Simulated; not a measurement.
**C₂H₄AlN: Born-Oppenheimer dynamics**

Aim: follow C₂H₄AlN for 30 steps with a Langevin thermostat (1500 K) and see how far bonds stretch and how energy moves between motion and potential.

Method: BLYP/def2-SVP with D4 dispersion; program: unnamed code, Gaussian basis.

## Step 1: The geometry

The geometry comes from an earlier relaxation with PBE0-D4 in a triple-zeta def2 set; it is a stationary point, not always the lowest conformer.

SMILES `C=C=[N][AlH2]`, 8 atoms, charge 0, spin multiplicity 1.

Atoms are counted from 1 here; the program's logs count them from 0.

Bond lengths: C1–C2 1.314 Å, C1–H5 1.081 Å, C1–H6 1.081 Å, C2–N3 1.196 Å, N3–Al4 1.768 Å, Al4–H7 1.576 Å, Al4–H8 1.576 Å. Angles: C2–C1–H5 120.1°, C2–C1–H6 120.1°, H5–C1–H6 119.9°, C1–C2–N3 180.0°, C2–N3–Al4 180.0°, N3–Al4–H7 116.8°, N3–Al4–H8 116.8°, H7–Al4–H8 126.4°.

## Step 2: The run

The input, in.yaml:

```yaml
crystal:
  periodic: [false, false, false]
  atoms:
    - {symbol: C, position_ang: [-0.215734, 2.071919, 0.367363]}
    - {symbol: C, position_ang: [-0.074922, 0.786082, 0.136231]}
    - {symbol: N, position_ang: [0.053251, -0.384475, -0.074254]}
    - {symbol: Al, position_ang: [0.241834, -2.114336, -0.386352]}
    - {symbol: H, position_ang: [-0.544041, 2.731278, -0.423366]}
    - {symbol: H, position_ang: [-0.003523, 2.472131, 1.348470]}
    - {symbol: H, position_ang: [-0.089742, -2.613967, -1.843439]}
    - {symbol: H, position_ang: [0.725077, -3.005933, 0.819548]}
basis:
  gaussian: {orbitals: def2-SVP}
hamiltonian: {xc: {name: BLYP}, dispersion: d4}
md: {timestep: 1 fs, n_steps: 30, ensemble: nvt_langevin, temperature: 1500, initial_velocities: maxwell_boltzmann, friction: 0.01, seed: 260}
```

Launch:

```console
> dft run in.yaml --threads 2 --pin off --events-out ev --progress --plain --max-ram 4352MiB
```

Log:

```text
Functional definition: BLYP
  name "BLYP"
  cite "Becke, Phys. Rev. A 38, 3098 (1988) doi:10.1103/PhysRevA.38.3098"
  cite "Lee, Yang & Parr, Phys. Rev. B 37, 785 (1988) doi:10.1103/PhysRevB.37.785"
  parameter beta = 0.0042
  parameter a = 0.04918
  parameter b = 0.132
  parameter c = 0.2533
  parameter d = 0.349
  exchange = b88_x(beta = beta)
  correlation = lyp_c(a = a, b = b, c = c, d = d)
913 factors; their error is unknown
mean field evaluation 1: about -10209.0586 eV, gradient 6.4e1 eV
mean field evaluation 2: about -10177.0178 eV, gradient 1.1e2 eV
mean field evaluation 4: about -10219.1105 eV, gradient 9.2e0 eV
mean field evaluation 8: about -10219.3453 eV, gradient 4.9e-2 eV
mean field evaluation 16: about -10219.3041 eV, gradient 6.7e-5 eV
mean field -10219.30407982 eV, -375.5524980405 hartree, gradient 6.7e-5 eV, S^2 0.000000; 0 other end points of the search recorded, 0 dependent functions left out
the calculation of the forces begins
reference -10219.30443181 eV, -375.5525109758 hartree; 18, 18 occupied and 62, 62 virtual orbitals, 913 factors
md step     0: t =     0.00 fs  T =  1312.5 K  F+E_penalty+E_count = -10219.59393844 eV  E_kin = 1.357230 eV  (26 SCF iters)
these checks for a lower state are left out or cut short: starts, cluster_reference, orbital_swaps, neighbouring_geometries, increment
913 factors; their error is unknown
mean field -10219.26136519 eV, -375.5509283064 hartree, gradient 2.0e-5 eV, S^2 0.000000; 0 other end points of the search recorded, 0 dependent functions left out
the calculation of the forces begins
reference -10219.26171695 eV, -375.5509412335 hartree; 18, 18 occupied and 62, 62 virtual orbitals, 913 factors
md step     1: t =     1.00 fs  T =  1116.5 K  F+E_penalty+E_count = -10219.55156706 eV  E_kin = 1.154532 eV  (31 SCF iters, 5 dispersion substeps)
these checks for a lower state are left out or cut short: starts, cluster_reference, orbital_swaps, neighbouring_geometries, increment
913 factors; their error is unknown
mean field -10219.05422391 eV, -375.5433160051 hartree, gradient 2.1e-5 eV, S^2 0.000000; 0 other end points of the search recorded, 0 dependent functions left out
the calculation of the forces begins
reference -10219.05457474 eV, -375.5433288976 hartree; 18, 18 occupied and 62, 62 virtual orbitals, 913 factors
md step     2: t =     2.00 fs  T =  1031.0 K  F+E_penalty+E_count = -10219.34461939 eV  E_kin = 1.066164 eV  (30 SCF iters, 5 dispersion substeps)
[... from here on, the SCF cycles and remarks between the steps are left out ...]
md step     3: t =     3.00 fs  T =   738.3 K  F+E_penalty+E_count = -10219.11632705 eV  E_kin = 0.763472 eV  (31 SCF iters, 5 dispersion substeps)
md step     4: t =     4.00 fs  T =   655.3 K  F+E_penalty+E_count = -10218.99842903 eV  E_kin = 0.677668 eV  (31 SCF iters, 5 dispersion substeps)
md step     5: t =     5.00 fs  T =   613.2 K  F+E_penalty+E_count = -10219.00980703 eV  E_kin = 0.634112 eV  (32 SCF iters, 5 dispersion substeps)
md step     6: t =     6.00 fs  T =   717.3 K  F+E_penalty+E_count = -10219.10160981 eV  E_kin = 0.741743 eV  (32 SCF iters, 5 dispersion substeps)
md step     7: t =     7.00 fs  T =   755.4 K  F+E_penalty+E_count = -10219.12755265 eV  E_kin = 0.781114 eV  (32 SCF iters, 5 dispersion substeps)
md step     8: t =     8.00 fs  T =   758.4 K  F+E_penalty+E_count = -10219.00480518 eV  E_kin = 0.784215 eV  (32 SCF iters, 5 dispersion substeps)
md step     9: t =     9.00 fs  T =   721.4 K  F+E_penalty+E_count = -10218.90345605 eV  E_kin = 0.745986 eV  (32 SCF iters, 5 dispersion substeps)
md step    10: t =    10.00 fs  T =   846.3 K  F+E_penalty+E_count = -10219.01298498 eV  E_kin = 0.875151 eV  (32 SCF iters, 5 dispersion substeps)
md step    11: t =    11.00 fs  T =   974.8 K  F+E_penalty+E_count = -10219.16703646 eV  E_kin = 1.008020 eV  (31 SCF iters, 5 dispersion substeps)
md step    12: t =    12.00 fs  T =  1023.8 K  F+E_penalty+E_count = -10219.17084715 eV  E_kin = 1.058655 eV  (31 SCF iters, 5 dispersion substeps)
md step    13: t =    13.00 fs  T =   932.8 K  F+E_penalty+E_count = -10219.06538189 eV  E_kin = 0.964567 eV  (30 SCF iters, 5 dispersion substeps)
md step    14: t =    14.00 fs  T =   886.3 K  F+E_penalty+E_count = -10218.98855463 eV  E_kin = 0.916484 eV  (32 SCF iters, 5 dispersion substeps)
md step    15: t =    15.00 fs  T =   833.7 K  F+E_penalty+E_count = -10219.04712883 eV  E_kin = 0.862140 eV  (30 SCF iters, 5 dispersion substeps)
md step    16: t =    16.00 fs  T =   922.4 K  F+E_penalty+E_count = -10219.22004305 eV  E_kin = 0.953858 eV  (29 SCF iters, 5 dispersion substeps)
md step    17: t =    17.00 fs  T =  1029.9 K  F+E_penalty+E_count = -10219.39167944 eV  E_kin = 1.064973 eV  (31 SCF iters, 5 dispersion substeps)
md step    18: t =    18.00 fs  T =  1017.1 K  F+E_penalty+E_count = -10219.40843702 eV  E_kin = 1.051781 eV  (30 SCF iters, 5 dispersion substeps)
md step    19: t =    19.00 fs  T =   867.6 K  F+E_penalty+E_count = -10219.20298630 eV  E_kin = 0.897158 eV  (31 SCF iters, 5 dispersion substeps)
md step    20: t =    20.00 fs  T =   745.2 K  F+E_penalty+E_count = -10218.97090760 eV  E_kin = 0.770582 eV  (31 SCF iters, 5 dispersion substeps)
md step    21: t =    21.00 fs  T =   705.0 K  F+E_penalty+E_count = -10218.98740584 eV  E_kin = 0.729022 eV  (32 SCF iters, 5 dispersion substeps)
md step    22: t =    22.00 fs  T =   786.7 K  F+E_penalty+E_count = -10219.10823065 eV  E_kin = 0.813470 eV  (32 SCF iters, 5 dispersion substeps)
md step    23: t =    23.00 fs  T =   787.0 K  F+E_penalty+E_count = -10219.14930715 eV  E_kin = 0.813808 eV  (31 SCF iters, 5 dispersion substeps)
md step    24: t =    24.00 fs  T =   879.7 K  F+E_penalty+E_count = -10219.11168354 eV  E_kin = 0.909638 eV  (32 SCF iters, 5 dispersion substeps)
md step    25: t =    25.00 fs  T =   769.2 K  F+E_penalty+E_count = -10219.08236761 eV  E_kin = 0.795442 eV  (32 SCF iters, 5 dispersion substeps)
md step    26: t =    26.00 fs  T =   643.6 K  F+E_penalty+E_count = -10219.11915410 eV  E_kin = 0.665493 eV  (30 SCF iters, 5 dispersion substeps)
md step    27: t =    27.00 fs  T =   657.2 K  F+E_penalty+E_count = -10219.19481297 eV  E_kin = 0.679552 eV  (31 SCF iters, 5 dispersion substeps)
md step    28: t =    28.00 fs  T =   656.1 K  F+E_penalty+E_count = -10219.24657184 eV  E_kin = 0.678462 eV  (31 SCF iters, 5 dispersion substeps)
md step    29: t =    29.00 fs  T =   694.1 K  F+E_penalty+E_count = -10219.21232764 eV  E_kin = 0.717706 eV  (31 SCF iters, 5 dispersion substeps)
these checks for a lower state are left out or cut short: starts, cluster_reference, orbital_swaps, neighbouring_geometries, increment
913 factors; their error is unknown
mean field -10218.80950903 eV, -375.5343228991 hartree, gradient 2.1e-5 eV, S^2 0.000000; 0 other end points of the search recorded, 0 dependent functions left out
the calculation of the forces begins
reference -10218.80986749 eV, -375.5343360720 hartree; 18, 18 occupied and 62, 62 virtual orbitals, 913 factors
913 factors; their error is unknown
mean field evaluation 256: about -10218.8094 eV, gradient 1.8e-1 eV
mean field -10218.80950903 eV, -375.5343228991 hartree, gradient 2.4e-5 eV, S^2 0.000000; 1 other end points of the search recorded, 0 dependent functions left out
the calculation of the forces begins
reference -10218.80986749 eV, -375.5343360720 hartree; 18, 18 occupied and 62, 62 virtual orbitals, 913 factors
md step    30: t =    30.00 fs  T =   642.0 K  F+E_penalty+E_count = -10219.09423578 eV  E_kin = 0.663853 eV  (29 SCF iters, 5 dispersion substeps)
Total energy: -10219.09459423 eV, -375.5447995869 hartree
Atom 0 at    -0.471307     2.041399     0.398599 Å, force     1.831902    -3.610860    -2.446263 eV/Å
Atom 1 at     0.010626     0.757643     0.121529 Å, force    -1.316110     4.232176     0.171480 eV/Å
Atom 2 at     0.401349    -0.324004    -0.219550 Å, force     0.039023    -2.291715    -0.076947 eV/Å
Atom 3 at     0.259953    -2.127525    -0.594618 Å, force     0.700352     0.217101    -1.668709 eV/Å
Atom 4 at    -0.370526     2.873425    -0.285187 Å, force     0.034175     0.223875    -0.520906 eV/Å
Atom 5 at    -0.736835     2.195875     1.375994 Å, force    -0.881192     0.689311     2.945508 eV/Å
Atom 6 at     0.491042    -2.521459    -2.292232 Å, force    -0.276351     0.359900     1.524788 eV/Å
Atom 7 at     0.304321    -3.219311     0.556385 Å, force    -0.131798     0.180212     0.071049 eV/Å
Dipole moment:    -0.111440    -0.069195     0.100197 e Å
```

It took 29 s on 2 threads of Arm Neoverse V2, shared host.

## Step 3: The trajectory

Every 2 steps, with energies from the start:

```
time (fs)  T (K)  potential (meV)  Al4–H7 (Å)
      0.0   1312              0.0       1.576
      2.0   1031            249.3       1.476
      4.0    655            595.5       1.459
      6.0    717            492.3       1.532
      8.0    758            589.1       1.644
     10.0    846            581.0       1.740
     12.0   1024            423.1       1.775
     14.0    886            605.4       1.747
     16.0    922            373.9       1.667
     18.0   1017            185.5       1.563
     20.0    745            623.0       1.485
     22.0    787            485.7       1.480
     24.0    880            482.3       1.558
     26.0    644            474.8       1.669
     28.0    656            347.4       1.740
     30.0    642            499.7       1.758
```

Positions (Å) and forces (eV/Å) at 30.0 fs:

```xyz
8

C    -0.471    2.041    0.399    1.832   -3.611   -2.446
C     0.011    0.758    0.122   -1.316    4.232    0.171
N     0.401   -0.324   -0.220    0.039   -2.292   -0.077
Al    0.260   -2.128   -0.595    0.700    0.217   -1.669
H    -0.371    2.873   -0.285    0.034    0.224   -0.521
H    -0.737    2.196    1.376   -0.881    0.689    2.946
H     0.491   -2.521   -2.292   -0.276    0.360    1.525
H     0.304   -3.219    0.556   -0.132    0.180    0.071
```

## Step 4: Results

```
                         quantity                           value
                           length              30 steps of 1.0 fs
temperature, first and last frame                     1312, 642 K
         temperature, second half  mean 790 K, from 642 to 1030 K
           swing of the potential                         690 meV
                  range of Al4–H7                1.457 to 1.775 Å
```

What this shows: The temperature starts at 1312 K and ranges from 613 to 1312 K; in so small a system it swings widely. The first value differs from the one set because the log counts other degrees of freedom than the draw of velocities did. Al4–H7 swings most, by 0.32 Å; no bond breaks. A run of 30 fs gives no averages.
